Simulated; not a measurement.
# NiO2: a relaxation

The task: find the equilibrium cell of NiO2.

Program: an electronic-structure code. Level of theory: DFT r2SCAN, scalar-relativistic, plane waves, PAW. These are calculated values, not measurements.

### Step 1. The starting structure

Symmetry: Fd-3m, No. 227, cubic system. The conventional cell has a = 7.942 Å, b = 7.942 Å, c = 7.942 Å, α = 90.00°, β = 90.00°, γ = 90.00°. Ni (site symmetry -3m) has 6 O at 1.88 Å in its first shell of neighbours. Around O (site symmetry 3m) lie 3 Ni at 1.88 Å.

As a file:

```xyz
12
Lattice="0.0000 3.9709 3.9709 3.9709 0.0000 3.9709 3.9709 3.9709 0.0000" Properties=species:S:1:pos:R:3 pbc="T T T"
Ni    4.9637    4.9637    4.9637
Ni    2.9782    2.9782    4.9637
Ni    2.9782    4.9637    2.9782
Ni    4.9637    2.9782    2.9782
O     6.8363    5.0766    5.0766
O     6.8363    6.8363    6.8363
O     3.0911    4.8508    4.8508
O     4.8508    4.8508    3.0911
O     3.0911    3.0911    3.0911
O     4.8508    3.0911    4.8508
O     5.0766    5.0766    6.8363
O     5.0766    6.8363    5.0766
```

The structure comes from the Materials Project (structure only).

### Step 2. Quick check of gap, pressure and forces

Contents of input.yaml:

```yaml
crystal:
  lattice:
    - [0.0, 3.970943, 3.970943]
    - [3.970943, 0.0, 3.970943]
    - [3.970943, 3.970943, 0.0]
  atoms:
    - { symbol: Ni, position: [0.625, 0.625, 0.625], spin: 2.0 }
    - { symbol: Ni, position: [0.625, 0.625, 0.125], spin: 2.0 }
    - { symbol: Ni, position: [0.625, 0.125, 0.625], spin: 2.0 }
    - { symbol: Ni, position: [0.125, 0.625, 0.625], spin: 2.0 }
    - { symbol: O, position: [0.417641, 0.86078633, 0.86078633] }
    - { symbol: O, position: [0.86078633, 0.86078633, 0.86078633] }
    - { symbol: O, position: [0.832359, 0.38921367, 0.38921367] }
    - { symbol: O, position: [0.38921367, 0.38921367, 0.832359] }
    - { symbol: O, position: [0.38921367, 0.38921367, 0.38921367] }
    - { symbol: O, position: [0.38921367, 0.832359, 0.38921367] }
    - { symbol: O, position: [0.86078633, 0.86078633, 0.417641] }
    - { symbol: O, position: [0.86078633, 0.417641, 0.86078633] }
basis:
  ecutwfc: 500
kpoints:
  mp_grid: { grid: [4, 4, 4] }
hamiltonian:
  xc: r2scan
scf:
  occupations: { method: gaussian, width: 0.1 }
  lower_state_search: "off"
output:
  forces: true
  stress: true
  eigenvalues: true
  populations: true
magnetization:
  spin_polarized: true
```

On the command line:

```
$ dft run input.yaml --threads 2 --pin off --max-ram 5120MiB --backend cpu --events-out ev --progress --plain --runs-dir out
```

The log of the run:

```text
[... 61 lines left out ...]
SCF 1 converged in 23 iterations: F = -27919.475086 eV  dr2 = 2.98e-9
this state was not tested for a lower state beside it, because the mixer in use, unlike msr1, does not test its closes by its own steps (another_mixer; see scf.mixing.algorithm and scf.lower_state_search)
SCF converged after 23 iterations
Magnetization: 0.0000 μB (60.0000 up, 60.0000 down)
Absolute magnetization: 0.0000 μB (∫|ρ↑−ρ↓|, with the PAW one-centre terms)
Spin contamination: 0.0000 ħ² per cell (⟨S²⟩ above its minimum at these occupations)
Per-site moments (μB) at R_I (Å): [(2.246839228923837e-6, 0.7752445323186862), (2.246839229200951e-6, 0.7752445323186863), (2.2468392292325907e-6, 0.7752445323186864), (2.246839229201454e-6, 0.7752445323186864), (-4.462469022768056e-7, 0.7752445323186865), (-4.4624690257120466e-7, 0.7752445323186868), (-4.462469021092827e-7, 0.7752445323186862), (-4.4624690226512867e-7, 0.7752445323186862), (-4.462469020827025e-7, 0.7752445323186863), (-4.462469023869625e-7, 0.7752445323186862), (-4.4624690222122574e-7, 0.7752445323186865), (-4.4624690217679574e-7, 0.7752445323186865)]
Free energy (F): -27919.475086 eV
Harris-Foulkes:  -27919.475086 eV  (|F-HF|=1.41e-9)
Internal energy: -27919.475086 eV  (E = F + TS)
E sigma→0 (E₀):  -27919.475086 eV
Fermi energy:    7.224086 eV
--- Per-component energies (eV) ---
  E_band       = -2174.718170
  E_kinetic    = 2494.600156
  E_local      = -24048.669342  (includes V_loc(G=0)·N_el)
  E_nonlocal   = 2896.106009
  E_hartree    = 10068.616408
  E_xc         = -896.058058
  E_vxc        = -1303.489240  (∫ρ·V_xc dr)
  E_paw        = -7803.445880  (= ΣΔE_a)
  E_vpaw       = -2438.577092  (= ΣTr[D̂ρ^β])
  E_aug_tail   = 0.008976  (compensation charges beyond the density's cutoff)
  E_vtau       = 88.077501  (kinetic-family band-sum trace: ∫τ·v_τ [+ j·A + Jᵃ·Aᵃ] dr)
  E_ewald      = -10629.177553
  E_core_change = -1.455802  (= ΣΔE_core)
  E_smearing   = -0.000000  (= −TS)
  E_closure    = 0.000000  (closes the sum)
  Σ components = -27919.475086   (vs F -27919.475086, Δ=0.00e0)
--- Forces (eV/Å), atoms counted from 1 ---
  atom   1  Ni     0.00000000    -0.00000000    -0.00000000
  atom   2  Ni     0.00000000    -0.00000000     0.00000000
  atom   3  Ni     0.00000000    -0.00000000    -0.00000000
  atom   4  Ni     0.00000000    -0.00000000    -0.00000000
  atom   5  O     -0.19134791     0.19134791     0.19134791
  atom   6  O     -0.19134791    -0.19134791    -0.19134791
  atom   7  O      0.19134791    -0.19134791    -0.19134791
  atom   8  O     -0.19134791    -0.19134791     0.19134791
  atom   9  O      0.19134791     0.19134791     0.19134791
  atom  10  O     -0.19134791     0.19134791    -0.19134791
  atom  11  O      0.19134791     0.19134791    -0.19134791
  atom  12  O      0.19134791    -0.19134791     0.19134791
  max |Σ_I F_I| component: 1.67e-16 eV/Å
--- Stress (GPa, compression-positive) ---
       -6.663845       0.000000      -0.000000
       -0.000000      -6.663845      -0.000000
        0.000000       0.000000      -6.663845
  P = ⅓ Tr σ = -6.6638 GPa (-66.638 kbar)
--- Band table (eV; the first three rows and the last of 16) ---
  k-point 0 ↑: bands = ["-101.1208", "-101.1166", "-101.1166", "-101.1166", "-60.1879", "-60.1423", "-60.1423", "-60.1423", "-59.9277", "-59.9277", "-59.9275", "-59.9275", "-59.9275", "-59.9119", "-59.9119", "-59.9119", "-13.6832", "-12.1903", "-11.6811", "-11.6811", "-11.6811", "-11.5130", "-11.5130", "-11.5130", "0.0880", "0.3467", "0.3467", "0.3467", "1.2708", "1.2708", "1.8234", "1.8234", "2.1446", "2.1446", "2.1446", "2.4170", "3.2669", "3.2669", "3.2669", "4.2035", "4.2035", "4.4296", "4.4296", "4.4296", "4.6597", "4.6597", "4.6597", "4.7926", "4.7926", "4.7926", "4.8432", "4.8432", "4.8432", "5.5550", "5.5550", "5.5550", "6.0074", "6.1665", "6.1665", "6.1665", "8.7989", "8.7989", "8.7989", "9.2552", "9.2552", "9.2552", "9.3182", "9.3182", "15.2179", "18.9160", "18.9160", "18.9160", "20.0359", "20.0359", "20.0359", "20.7889", "22.3450"]
  k-point 1 ↑: bands = ["-101.1204", "-101.1170", "-101.1166", "-101.1166", "-60.1830", "-60.1468", "-60.1421", "-60.1421", "-59.9278", "-59.9276", "-59.9276", "-59.9256", "-59.9256", "-59.9141", "-59.9141", "-59.9119", "-13.5301", "-12.3669", "-11.6898", "-11.6898", "-11.6828", "-11.5511", "-11.5083", "-11.5083", "0.3551", "0.5862", "0.5862", "0.8114", "1.2958", "1.2958", "1.6542", "1.6542", "2.0908", "2.1873", "2.1873", "2.1966", "3.2089", "3.2739", "3.2739", "3.6136", "3.6136", "3.8383", "4.1679", "4.1679", "4.6201", "4.6201", "4.7601", "4.7916", "4.8433", "5.0986", "5.0986", "5.3526", "5.3526", "5.6301", "5.6478", "5.6478", "6.0147", "6.0628", "6.2609", "6.2609", "8.6514", "8.6649", "8.6649", "8.9298", "8.9298", "9.1405", "9.2529", "9.2529", "15.9955", "18.6592", "19.5727", "19.5727", "20.2896", "20.4989", "20.4989", "21.3256", "22.5368"]
  k-point 2 ↑: bands = ["-101.1198", "-101.1176", "-101.1166", "-101.1166", "-60.1765", "-60.1530", "-60.1419", "-60.1419", "-59.9282", "-59.9276", "-59.9276", "-59.9221", "-59.9221", "-59.9178", "-59.9178", "-59.9119", "-13.2985", "-12.6314", "-11.6981", "-11.6981", "-11.6735", "-11.5894", "-11.5040", "-11.5040", "0.7418", "0.9147", "0.9147", "1.3407", "1.3407", "1.4673", "1.4673", "1.6247", "1.7861", "2.0406", "2.4787", "2.4787", "2.5076", "2.5076", "2.6882", "3.5812", "3.7832", "3.7832", "3.8766", "3.8766", "4.5256", "4.6256", "4.6256", "4.8430", "4.9253", "5.1912", "5.1912", "5.7514", "5.7514", "5.7726", "5.9445", "5.9497", "5.9497", "6.0413", "6.1697", "6.1697", "8.5087", "8.5105", "8.5105", "8.5709", "8.5709", "9.0213", "9.2159", "9.2159", "17.5360", "17.6083", "20.3308", "20.3308", "20.6499", "21.3599", "21.3599", "21.4452", "22.2070"]
  k-point 7 ↓: bands = ["-101.1187", "-101.1187", "-101.1166", "-101.1166", "-60.1648", "-60.1648", "-60.1416", "-60.1416", "-59.9281", "-59.9281", "-59.9239", "-59.9239", "-59.9199", "-59.9199", "-59.9159", "-59.9159", "-12.9498", "-12.9498", "-11.8012", "-11.8012", "-11.5393", "-11.5393", "-11.5315", "-11.5315", "1.1732", "1.1732", "1.2380", "1.2380", "1.4875", "1.4875", "1.5171", "1.5171", "1.9014", "1.9014", "2.3201", "2.3201", "2.4205", "2.4205", "2.9208", "2.9208", "3.6587", "3.6587", "3.8126", "3.8126", "4.4803", "4.4803", "4.7353", "4.7353", "5.2037", "5.2037", "5.4363", "5.4363", "5.7017", "5.7017", "5.8969", "5.8969", "6.3102", "6.3102", "6.3382", "6.3382", "8.3197", "8.3197", "8.4641", "8.4641", "8.6885", "8.6885", "9.0164", "9.0164", "18.8407", "18.8407", "19.0509", "19.0509", "21.4992", "21.4992", "22.0741", "22.0741", "22.8725"]
--- Löwdin populations: 12 sites ---
  site symbol       q [e]    m [muB]
     0     Ni     16.6667     0.0000
     1     Ni     16.6667     0.0000
     2     Ni     16.6667     0.0000
     3     Ni     16.6667     0.0000
     4      O      6.6083    -0.0000
     5      O      6.6083    -0.0000
     6      O      6.6083    -0.0000
     7      O      6.6083    -0.0000
     8      O      6.6083    -0.0000
     9      O      6.6083    -0.0000
    10      O      6.6083    -0.0000
    11      O      6.6083    -0.0000
  spilling = 0.003895 (of n_electrons = 120.000000)
```

Wall time 41 s (2 threads of Intel Xeon at 2.70GHz, shared host); peak memory 0.95 GiB.

Site by site:

| atom | Löwdin electrons |
| --- | --- |
| Ni1 | 16.67 |
| Ni2 | 16.67 |
| Ni3 | 16.67 |
| Ni4 | 16.67 |
| O5 | 6.61 |
| O6 | 6.61 |
| O7 | 6.61 |
| O8 | 6.61 |
| O9 | 6.61 |
| O10 | 6.61 |
| O11 | 6.61 |
| O12 | 6.61 |

The Löwdin counts miss 0.47 of the 120 electrons, which the atomic orbitals do not span, so they are no charges.

From the probe: pressure -6.7 GPa, largest force 0.33 eV/Å, gap on this mesh 1.58 eV. The gap decides the next run's mesh: 6×6×6 points and a smearing of 0.02 eV.

(Part 1 of 2 ends here.)
